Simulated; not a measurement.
# Ag3AuSe2 (I4_132): from the listed cell to zero pressure, part 3 of 3

Aim: the volume at which the pressure of Ag3AuSe2 (I4_132) vanishes.

DFT r²SCAN, scalar-relativistic, plane waves, PAW.

**4. Volume adjusted, run 3**

input.yaml reads:

```yaml
crystal:
  lattice:
    - [-5.0419108431, 5.0419108431, 5.0419108431]
    - [5.0419108431, -5.0419108431, 5.0419108431]
    - [5.0419108431, 5.0419108431, -5.0419108431]
  atoms:
    - { symbol: Ag, position: [0.25, 0.6204789115, 0.3704789115] }
    - { symbol: Ag, position: [0.6204789115, 0.75, 0.3704789115] }
    - { symbol: Ag, position: [0.75, 0.8795210885, 0.1295210885] }
    - { symbol: Ag, position: [0.8795210885, 0.25, 0.1295210885] }
    - { symbol: Ag, position: [0.3704789115, 0.25, 0.6204789115] }
    - { symbol: Ag, position: [0.3704789115, 0.6204789115, 0.75] }
    - { symbol: Ag, position: [0.1295210885, 0.75, 0.8795210885] }
    - { symbol: Ag, position: [0.1295210885, 0.8795210885, 0.25] }
    - { symbol: Ag, position: [0.25, 0.1295210885, 0.8795210885] }
    - { symbol: Ag, position: [0.6204789115, 0.3704789115, 0.25] }
    - { symbol: Ag, position: [0.75, 0.3704789115, 0.6204789115] }
    - { symbol: Ag, position: [0.8795210885, 0.1295210885, 0.75] }
    - { symbol: Se, position: [0.532874762, 0.532874762, 0.532874762] }
    - { symbol: Se, position: [0.532874762, 0.5, 0.0] }
    - { symbol: Se, position: [0.5, 0.0, 0.967125238] }
    - { symbol: Se, position: [0.0, 0.532874762, 0.5] }
    - { symbol: Se, position: [0.967125238, 0.5, 0.0] }
    - { symbol: Se, position: [0.967125238, 0.967125238, 0.967125238] }
    - { symbol: Se, position: [0.0, 0.967125238, 0.5] }
    - { symbol: Se, position: [0.5, 0.0, 0.532874762] }
    - { symbol: Au, position: [0.25, 0.25, 0.25] }
    - { symbol: Au, position: [0.25, 0.5, 0.0] }
    - { symbol: Au, position: [0.5, 0.0, 0.25] }
    - { symbol: Au, position: [0.0, 0.25, 0.5] }
basis:
  ecutwfc: 500
  ecutrho_ratio: 4
kpoints:
  mp_grid: { grid: [4, 4, 4] }
hamiltonian:
  xc: r2scan
scf:
  occupations: { method: gaussian, width: 0.05 }
output:
  forces: true
  stress: true
  eigenvalues: true
relax:
  f_tol: 0.01
  max_steps: 40
```

The run is started by

```
dft run input.yaml --threads 4 --pin off --max-ram 10240MiB --backend cpu --events-out ev --progress --plain --runs-dir out
```

What it wrote, cut to the lines that bear on the results:

```text
Warning: output.stress: scf.convergence.dr2_threshold = 1e-7 eV (the SCF's general default) is looser than the 2.4e-9 eV advised for a printed stress (1e-10 eV for each atom of the cell: 24). What an SCF threshold leaves in a stress goes as its square root, and in the free energy as the [...]
Warning: RAYON_NUM_THREADS=4 ignored (pool sized by the plan → 4); use --threads N
[...]
Pseudopotentials: kind: paw
Pseudopotential: Ag, paw, valence charge 19, recommended cutoff 500 eV (meta_gga), Ag.paw
Pseudopotential: Se, paw, valence charge 16, recommended cutoff 500 eV (meta_gga), Se.paw
[...]
    - { symbol: Se, position: [0.533717431052212, 0.5000000000000001, 0.0] }
    - { symbol: Se, position: [0.5, 0.0, 0.9662825689477881] }
    - { symbol: Se, position: [0.0, 0.533717431052212, 0.5000000000000001] }
    - { symbol: Se, position: [0.9662825689477881, 0.5, 0.0] }
    - { symbol: Se, position: [0.966282568947788, 0.966282568947788, 0.966282568947788] }
    - { symbol: Se, position: [0.0, 0.9662825689477881, 0.5] }
    - { symbol: Se, position: [0.5000000000000001, 0.0, 0.533717431052212] }
    - { symbol: Au, position: [0.25, 0.25, 0.25] }
    - { symbol: Au, position: [0.25, 0.5, 0.0] }
    - { symbol: Au, position: [0.5, 0.0, 0.25] }
    - { symbol: Au, position: [0.0, 0.25, 0.5] }
```

It took 3.3 min on 4 threads of Arm Neoverse V2, shared host; peak memory 4.4 GiB.

How the relaxation went:

```
step  energy from step 1 (meV/atom)  largest force component (eV/Å)
   1                            0.0                           0.044
   2                           -0.1                           0.012
   3                           -0.1                           0.001
```

Step 1 is the start.

In short: volume 21.362 Å³/atom, pressure -0.83 GPa, mesh gap 0.41 eV.

**5. Volume adjusted, run 4**

input.yaml reads:

```yaml
crystal:
  lattice:
    - [-5.0156457464, 5.0156457464, 5.0156457464]
    - [5.0156457464, -5.0156457464, 5.0156457464]
    - [5.0156457464, 5.0156457464, -5.0156457464]
  atoms:
    - { symbol: Ag, position: [0.25, 0.6209017303, 0.3709017303] }
    - { symbol: Ag, position: [0.6209017303, 0.75, 0.3709017303] }
    - { symbol: Ag, position: [0.75, 0.8790982697, 0.1290982697] }
    - { symbol: Ag, position: [0.8790982697, 0.25, 0.1290982697] }
    - { symbol: Ag, position: [0.3709017303, 0.25, 0.6209017303] }
    - { symbol: Ag, position: [0.3709017303, 0.6209017303, 0.75] }
    - { symbol: Ag, position: [0.1290982697, 0.75, 0.8790982697] }
    - { symbol: Ag, position: [0.1290982697, 0.8790982697, 0.25] }
    - { symbol: Ag, position: [0.25, 0.1290982697, 0.8790982697] }
    - { symbol: Ag, position: [0.6209017303, 0.3709017303, 0.25] }
    - { symbol: Ag, position: [0.75, 0.3709017303, 0.6209017303] }
    - { symbol: Ag, position: [0.8790982697, 0.1290982697, 0.75] }
    - { symbol: Se, position: [0.5337174311, 0.5337174311, 0.5337174311] }
    - { symbol: Se, position: [0.5337174311, 0.5, 0.0] }
    - { symbol: Se, position: [0.5, 0.0, 0.9662825689] }
    - { symbol: Se, position: [0.0, 0.5337174311, 0.5] }
    - { symbol: Se, position: [0.9662825689, 0.5, 0.0] }
    - { symbol: Se, position: [0.9662825689, 0.9662825689, 0.9662825689] }
    - { symbol: Se, position: [0.0, 0.9662825689, 0.5] }
    - { symbol: Se, position: [0.5, 0.0, 0.5337174311] }
    - { symbol: Au, position: [0.25, 0.25, 0.25] }
    - { symbol: Au, position: [0.25, 0.5, 0.0] }
    - { symbol: Au, position: [0.5, 0.0, 0.25] }
    - { symbol: Au, position: [0.0, 0.25, 0.5] }
basis:
  ecutwfc: 500
  ecutrho_ratio: 4
kpoints:
  mp_grid: { grid: [4, 4, 4] }
hamiltonian:
  xc: r2scan
scf:
  occupations: { method: gaussian, width: 0.05 }
output:
  forces: true
  stress: true
  eigenvalues: true
relax:
  f_tol: 0.01
  max_steps: 40
```

The run is started by

```
dft run input.yaml --threads 4 --pin off --max-ram 10240MiB --backend cpu --events-out ev --progress --plain --runs-dir out
```

What it wrote, cut to the lines that bear on the results:

```text
Warning: output.stress: scf.convergence.dr2_threshold = 1e-7 eV (the SCF's general default) is looser than the 2.4e-9 eV advised for a printed stress (1e-10 eV for each atom of the cell: 24). What an SCF threshold leaves in a stress goes as its square root, and in the free energy as the [...]
Warning: RAYON_NUM_THREADS=4 ignored (pool sized by the plan → 4); use --threads N
[...]
Pseudopotentials: kind: paw
Pseudopotential: Ag, paw, valence charge 19, recommended cutoff 500 eV (meta_gga), Ag.paw
Pseudopotential: Se, paw, valence charge 16, recommended cutoff 500 eV (meta_gga), Se.paw
[...]
    - { symbol: Se, position: [0.5353021199871375, 0.5, 0.0] }
    - { symbol: Se, position: [0.5, 0.0, 0.9646978800128627] }
    - { symbol: Se, position: [0.0, 0.5353021199871375, 0.5] }
    - { symbol: Se, position: [0.9646978800128627, 0.5, 0.0] }
    - { symbol: Se, position: [0.9646978800128626, 0.9646978800128626, 0.9646978800128626] }
    - { symbol: Se, position: [0.0, 0.9646978800128627, 0.5] }
    - { symbol: Se, position: [0.5, 0.0, 0.5353021199871375] }
    - { symbol: Au, position: [0.25, 0.25, 0.25] }
    - { symbol: Au, position: [0.25, 0.5, 0.0] }
    - { symbol: Au, position: [0.5, 0.0, 0.25] }
    - { symbol: Au, position: [0.0, 0.25, 0.5] }
```

Run time: 3.4 min. Hardware: 4 threads of Arm Neoverse V2, shared host; peak memory 4.3 GiB.

Relaxation path:

```
step  energy from step 1 (meV/atom)  largest force component (eV/Å)
   1                            0.0                           0.082
   2                           -0.3                           0.020
   3                           -0.3                           0.001
```

Step 1 is the start. The run keeps the 24 symmetry operations that it found, so it can't reach a distortion that breaks them.

Result: volume 21.030 Å³/atom, pressure 0.03 GPa, mesh gap 0.43 eV.

**6. The runs together**

```
run  functional  volume (Å³/atom)  pressure (GPa)  energy from the first of its functional (meV/atom)  k mesh
  1         PBE            21.542            0.02                                                 0.0   4×4×4
  2      r2SCAN            21.542           -1.25                                                 0.0   4×4×4
  3      r2SCAN            21.362           -0.83                                                -1.2   4×4×4
  4      r2SCAN            21.030            0.03                                                -2.0   4×4×4
```

The functional changes along the chain: a cheaper one finds the volume first.

**7. What came out**

The summary covers parts 1 to 3. Changes of volume or cell count from the first structure of part 1.

```
         quantity                                                                         value
           volume                                                                21.030 Å³/atom
         pressure                                                                      0.03 GPa
conventional cell  a = 10.031 Å, b = 10.031 Å, c = 10.031 Å, α = 90.00°, β = 90.00°, γ = 90.00°
  gap on the mesh                                                                       0.43 eV
```

**Reading.** The volume went from 20.62 to 21.03 Å³/atom (+2.0 %), where 0.03 GPa is left. Spin–orbit coupling is left out, though the cell holds Au; in elements this heavy it can shift levels and gaps by tenths of an eV.

The gaps are Kohn-Sham values of a semilocal functional, not quasiparticle or optical gaps. Such gaps usually fall short of the measured ones.
